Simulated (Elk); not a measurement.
# GaGe (F-43m) in Elk: reference runs

Aim: a first look at GaGe with PBEsol, on the cell as given and on a disturbed one.

Everything below comes from runs of Elk 11.2.3 (patched build). Logs are shortened: lines on timing, memory, paths and dates and some standing lists are left out, and cuts for length are marked.

## 1. Starting point

Symmetry: F-43m, No. 216, cubic system. Conventional cell: a = 5.796 Å, b = 5.796 Å, c = 5.796 Å, α = 90.00°, β = 90.00°, γ = 90.00°. Around Ge (site symmetry -43m) lie 4 Ga at 2.51 Å. Around Ga (site symmetry -43m) lie 4 Ge at 2.51 Å.

The cell comes from a database or a generator and needn't be the stable form of this composition.

## 2. Single point, PBEsol

Input file elk.in:

```
tasks
  0
  33
  43
  53

xctype
  22

rgkmax
  10.0

gmaxvr
  20.0

lmaxapw
  10

lmaxo
  8

nrmtscf
  1.5

nxlo
  2

lorbcnd
  .true.

nempty
  8

epspot
  1e-06

epsengy
  1e-05

maxscl
  120

stype
  3

swidth
  0.001837466

tforce
  .true.

plot3d
  0 0 0
  1 0 0
  0 1 0
  0 0 1
  21 21 21

tshift
  .false.

sppath
  './'

avec
  0.00000000000 5.47613151189 5.47613151189
  5.47613151189 0.00000000000 5.47613151189
  5.47613151189 5.47613151189 0.00000000000

atoms
  2
  'Ge.in'
  1
  0.0000000000 0.0000000000 0.0000000000   0.000 0.000 0.000
  'Ga.in'
  1
  0.2500000000 0.2500000000 0.2500000000   0.000 0.000 0.000

ngridk
  8 8 8
```

Input file Ge.in:

```
 'Ge'                                       : spsymb
 'germanium'                                : spname
  -32.0000                                  : spzn
   132414.6196                              : spmass
  0.353553E-06    2.2200    46.1060    500    : rminsp, rmt, rmaxsp, nrmt
  12                                        : nstsp
   1   0   1   2.00000  T                   : nsp, lsp, ksp, occsp, spcore
   2   0   1   2.00000  T
   2   1   1   2.00000  T
   2   1   2   4.00000  T
   3   0   1   2.00000  T
   3   1   1   2.00000  T
   3   1   2   4.00000  T
   3   2   2   4.00000  F
   3   2   3   6.00000  F
   4   0   1   2.00000  F
   4   1   1   1.00000  F
   4   1   2   1.00000  F
   1                                        : apword
    0.1500   0  F                           : apwe0, apwdm, apwve
   0                                        : nlx
   5                                        : nlorb
   0   2                                    : lorbl, lorbord
    0.1500   0  F                           : lorbe0, lorbdm, lorbve
    0.1500   1  F
   1   2                                    : lorbl, lorbord
    0.1500   0  F                           : lorbe0, lorbdm, lorbve
    0.1500   1  F
   2   2                                    : lorbl, lorbord
    0.1500   0  F                           : lorbe0, lorbdm, lorbve
    0.1500   1  F
   2   2                                    : lorbl, lorbord
    0.1500   0  F                           : lorbe0, lorbdm, lorbve
   -1.0759   0  T
   0   2                                    : lorbl, lorbord
    0.1500   0  F                           : lorbe0, lorbdm, lorbve
   -0.4380   0  T
```

Input file Ga.in:

```
 'Ga'                                       : spsymb
 'gallium'                                  : spname
  -31.0000                                  : spzn
   127097.2539                              : spmass
  0.359211E-06    2.2200    55.5610    500    : rminsp, rmt, rmaxsp, nrmt
  11                                        : nstsp
   1   0   1   2.00000  T                   : nsp, lsp, ksp, occsp, spcore
   2   0   1   2.00000  T
   2   1   1   2.00000  T
   2   1   2   4.00000  T
   3   0   1   2.00000  T
   3   1   1   2.00000  T
   3   1   2   4.00000  T
   3   2   2   4.00000  F
   3   2   3   6.00000  F
   4   0   1   2.00000  F
   4   1   1   1.00000  F
   1                                        : apword
    0.1500   0  F                           : apwe0, apwdm, apwve
   0                                        : nlx
   4                                        : nlorb
   0   2                                    : lorbl, lorbord
    0.1500   0  F                           : lorbe0, lorbdm, lorbve
    0.1500   1  F
   1   2                                    : lorbl, lorbord
    0.1500   0  F                           : lorbe0, lorbdm, lorbve
    0.1500   1  F
   2   2                                    : lorbl, lorbord
    0.1500   0  F                           : lorbe0, lorbdm, lorbve
    0.1500   1  F
   2   2                                    : lorbl, lorbord
    0.1500   0  F                           : lorbe0, lorbdm, lorbve
   -0.7036   0  T
```

Potentials or basis: APW+lo converged.

Run with:

```
OMP_NUM_THREADS=2 elk
```

INFO.OUT:

```text
┌─────────────────────────┐
│ Elk code version 11.2.3 │
└─────────────────────────┘

All units are atomic (Hartree, Bohr, etc.)

┌─────────────────────────────────────────────────┐
│ Ground-state run starting from atomic densities │
└─────────────────────────────────────────────────┘

Lattice vectors :
   0.000000000       5.476131512       5.476131512
   5.476131512       0.000000000       5.476131512
   5.476131512       5.476131512       0.000000000

Reciprocal lattice vectors :
 -0.5736883139      0.5736883139      0.5736883139
  0.5736883139     -0.5736883139      0.5736883139
  0.5736883139      0.5736883139     -0.5736883139

Unit cell volume      :    328.4366425
Brillouin zone volume :   0.7552452478

Muffin-tin inner radius fraction :   0.1000000000E-01

Nuclei treated as point charges

Species : 1 (Ge)
 parameters loaded from : Ge.in
 name : germanium
 nuclear charge    :   -32.00000000
 electronic charge :    32.00000000
 atomic mass :    132414.6196
 muffin-tin radius :    2.220000000
 number of radial points in muffin-tin :    749
 inner part over the whole radius :   0.9895645643E-02
 number on inner part of muffin-tin    :    534
 approximate nuclear radius :   0.7637961215E-04
 number of mesh points to nuclear radius :    270
 atomic positions (lattice), magnetic fields (Cartesian) :
  1 :   0.00000000  0.00000000  0.00000000    0.00000000  0.00000000  0.00000000

Species : 2 (Ga)
 parameters loaded from : Ga.in
 name : gallium
 nuclear charge    :   -31.00000000
 electronic charge :    31.00000000
 atomic mass :    127097.2539
 muffin-tin radius :    2.220000000
 number of radial points in muffin-tin :    749
 inner part over the whole radius :   0.9940907109E-02
 number on inner part of muffin-tin    :    534
 approximate nuclear radius :   0.7562051033E-04
 number of mesh points to nuclear radius :    269
 atomic positions (lattice), magnetic fields (Cartesian) :
  1 :   0.25000000  0.25000000  0.25000000    0.00000000  0.00000000  0.00000000

Total number of atoms per unit cell :    2
Total muffin-tin volume :    91.65950938
 ratio of muffin-tin to unit cell volume :   0.2790782073

Spin treatment :
 spin-unpolarised

Number of Bravais lattice symmetries :   48
Number of crystal symmetries         :   24
Crystal has no inversion symmetry
Complex Hermitian eigensolver will be used

k-point grid :      8     8     8
k-point offset :    0.000000000       0.000000000       0.000000000
k-point set is reduced with full crystal symmetry group
Total number of k-points :       43

Muffin-tin radius times maximum |G+k| :    10.00000000
 using average radius
Maximum |G+k| for APW functions       :    4.504504505
Maximum (1/2)|G+k|²                   :    10.14528042
Maximum |G| for potential and density :    20.00000000
Constant for pseudocharge density :   11
 order of it for each species :   18  18
 order of it for pair densities of each species (exact exchange by exxq0 0: 20) :   18  18
Radial integration step length :    1

G-vector grid sizes :     50    50    50
Number of G-vectors :    44375

Maximum angular momentum used for
 APW functions            :   10
 outer part of muffin-tin :    8
 inner part of muffin-tin :    2

Total nuclear charge    :   -63.00000000
Total core charge       :    36.00000000
Total valence charge    :    27.00000000
Total excess charge     :    0.000000000
Total electronic charge :    63.00000000

Effective Wigner radius, rₛ :    1.075657843

Number of empty states         :     16
Total number of valence states :     30
Total number of core states    :     36

Conduction state local-orbitals added automatically
Third-order local-orbitals added for an l without core states : F
Total number of local-orbitals :    223

Exchange-correlation functional :     22     0     0
 PBEsol, Phys. Rev. Lett. 100, 136406 (2008)
 gradient requirement :    1
 generalised gradient approximation (GGA)

Smearing type :    3
[... 16 lines left out ...]

Energies :
 Fermi                       :     0.53553437048383E-01
 sum of occupied eigenvalues :     -2329.3410836983
 electron kinetic            :      4120.7940477618
 core electron kinetic       :      3830.7763342661
 Coulomb                     :     -8009.0577174198
 Coulomb potential           :     -6249.0628822526
 nuclear-nuclear             :     -488.11794231193
 electron-nuclear            :     -8802.3297376553
 Madelung                    :     -4884.5262762934
 xc potential                :     -201.07224920747
 exchange                    :     -148.76150532504
 correlation                 :     -3.4878935931839
 electron entropic           :    -0.31377286448713E-03
 total energy                :     -4040.5133823491

Density of states at Fermi energy :    29.60764793
 (states/Hartree/unit cell)

Estimated indirect band gap :   0.9893145331E-02
 from k-point 16 to k-point 12
Estimated direct band gap   :   0.1355524872E-01
 at k-point 11

Charges :
 core                        :    36.00000000
 valence                     :    27.00000000
 interstitial                :    3.629448427
 muffin-tins (core leakage)
  species : 1 (Ge)
   atom 1                    :    30.10313209     (  0.9556870146E-03)
  species : 2 (Ga)
   atom 1                    :    29.26741948     (  0.2023332577E-02)
 total in muffin-tins        :    59.37055157
 total calculated charge     :    62.99706129
 total charge                :    63.00000000
 error                       :   0.2938713169E-02

┌─────────────────┐
│ Loop number : 2 │
└─────────────────┘

Energies :
 Fermi                       :     0.54232399408971E-01
 sum of occupied eigenvalues :     -2329.3262844370
 electron kinetic            :      4120.7763919134
 core electron kinetic       :      3830.7449125219
 Coulomb                     :     -8009.0988439760
 Coulomb potential           :     -6249.0507454645
 nuclear-nuclear             :     -488.11794231193
 electron-nuclear            :     -8802.4226800901
 Madelung                    :     -4884.5734712438
 xc potential                :     -201.05193088593
 exchange                    :     -148.76438817612
 correlation                 :     -3.4879334654444
 electron entropic           :    -0.31378095668164E-03
 total energy                :     -4040.5750874851

Density of states at Fermi energy :    29.61021992
 (states/Hartree/unit cell)

Estimated indirect band gap :   0.9897841741E-02
 from k-point 16 to k-point 12
Estimated direct band gap   :   0.1356949975E-01
 at k-point 11

Charges :
 core                        :    36.00000000
 valence                     :    27.00000000
 interstitial                :    3.629130159
 muffin-tins (core leakage)
  species : 1 (Ge)
   atom 1                    :    30.10256803     (  0.9553713296E-03)
  species : 2 (Ga)
   atom 1                    :    29.26830181     (  0.2021623345E-02)
 total in muffin-tins        :    59.37086984
 total calculated charge     :    62.99706321
 total charge                :    63.00000000
 error                       :   0.2936793496E-02

RMS change in Kohn-Sham potential (target) :   0.1049593286     (  0.1000000000E-05)
Absolute change in total energy (target)   :   0.6170513605E-01 (  0.1000000000E-04)

[... 12 loops left out; their totals and residuals stand in TOTENERGY.OUT and RMSDVS.OUT ...]

┌──────────────────┐
│ Loop number : 15 │
└──────────────────┘

Energies :
 Fermi                       :     0.13258715095862
 sum of occupied eigenvalues :     -2325.6517858719
 electron kinetic            :      4122.5134172389
 core electron kinetic       :      3830.8924431267
 Coulomb                     :     -8010.3767427446
 Coulomb potential           :     -6248.3364552166
 nuclear-nuclear             :     -488.11794231193
 electron-nuclear            :     -8805.5584068543
 Madelung                    :     -4886.2085151363
 xc potential                :     -199.82874789419
 exchange                    :     -148.86736801101
 correlation                 :     -3.4896785102967
 electron entropic           :    -0.31299818074851E-03
 total energy                :     -4040.2206850252

Density of states at Fermi energy :    29.66422014
 (states/Hartree/unit cell)

Estimated indirect band gap :   0.1030522807E-01
 from k-point 16 to k-point 15
Estimated direct band gap   :   0.1475358813E-01
 at k-point 32

Charges :
 core                        :    36.00000000
 valence                     :    27.00000000
 interstitial                :    3.622646798
 muffin-tins (core leakage)
  species : 1 (Ge)
   atom 1                    :    30.07261492     (  0.9311065950E-03)
  species : 2 (Ga)
   atom 1                    :    29.30473828     (  0.1940048526E-02)
 total in muffin-tins        :    59.37735320
 total calculated charge     :    62.99715821
 total charge                :    63.00000000
 error                       :   0.2841792199E-02

RMS change in Kohn-Sham potential (target) :   0.8257781400E-08 (  0.1000000000E-05)
Absolute change in total energy (target)   :   0.6954701348E-05 (  0.1000000000E-04)

Convergence targets achieved

┌──────────────────┐
│ Loop number : 16 │
└──────────────────┘

Energies :
 Fermi                       :     0.13258715569177
 sum of occupied eigenvalues :     -2325.6517857305
 electron kinetic            :      4122.5134171914
 core electron kinetic       :      3830.8924431196
 Coulomb                     :     -8010.3767427807
 Coulomb potential           :     -6248.3364552713
 nuclear-nuclear             :     -488.11794231193
 electron-nuclear            :     -8805.5584068539
 Madelung                    :     -4886.2085151450
 xc potential                :     -199.82874765062
 exchange                    :     -148.86736801057
 correlation                 :     -3.4896785105283
 electron entropic           :    -0.31299818002549E-03
 total energy                :     -4040.2206851085

Density of states at Fermi energy :    29.66422008
 (states/Hartree/unit cell)

Estimated indirect band gap :   0.1030522769E-01
 from k-point 16 to k-point 15
Estimated direct band gap   :   0.1475358874E-01
 at k-point 32

Charges :
 core                        :    36.00000000
 valence                     :    27.00000000
 interstitial                :    3.622646801
 muffin-tins (core leakage)
  species : 1 (Ge)
   atom 1                    :    30.07261492     (  0.9311065942E-03)
  species : 2 (Ga)
   atom 1                    :    29.30473828     (  0.1940048522E-02)
 total in muffin-tins        :    59.37735320
 total calculated charge     :    62.99715821
 total charge                :    63.00000000
 error                       :   0.2841792194E-02

┌──────────────────────────────┐
│ Self-consistent loop stopped │
└──────────────────────────────┘

Warning : core states of species 1 leak from the muffin-tin :   0.9311065942E-03

Warning : core states of species 2 leak from the muffin-tin :   0.1940048522E-02

Wrote STATE.OUT

Warning : forces can be off the total's slope at a low rgkmax or by a GGA

Forces :
 species :    1 (Ge)
  atom :    1
   Hellmann-Feynman          :    -0.00000000   -0.00000000    0.00000000
   IBS                       :     0.00000000    0.00000000   -0.00000000
   total force               :    -0.00000000   -0.00000000   -0.00000000
   total magnitude           :     0.00000000
 species :    2 (Ga)
  atom :    1
   Hellmann-Feynman          :    -0.00000000    0.00000000    0.00000000
   IBS                       :     0.00000000    0.00000000   -0.00000000
   total force               :     0.00000000    0.00000000    0.00000000
   total magnitude           :     0.00000000
```

Run time: 3.2 min. Hardware: 2 threads of Arm Neoverse V1, shared host; peak memory 0.23 GiB.

Results:

```
Free energy                          : -109940.0056 eV
Band gap on the k mesh               : none (metal or under the smearing width)
Density of states at the Fermi level : 1.09 states/eV per cell
```

Levels at points of the mesh, in eV from the Fermi level:
| k point | band 11 | band 12 | band 13 | band 14 | band 15 | band 16 |
| --- | --- | --- | --- | --- | --- | --- |
| (0.00, 0.00, 0.00) | -10.54 | 1.70 | 1.70 | 1.70 | 2.03 | 4.35 |
| (0.50, 0.00, 0.00) | -8.58 | -5.38 | 0.39 | 0.39 | 2.02 | 5.32 |
| (0.50, 0.50, 0.00) | -7.52 | -5.82 | -1.25 | -1.25 | 2.26 | 2.38 |

Caveat: some core charge leaks from the spheres.

(Continued in part 2 of 2.)
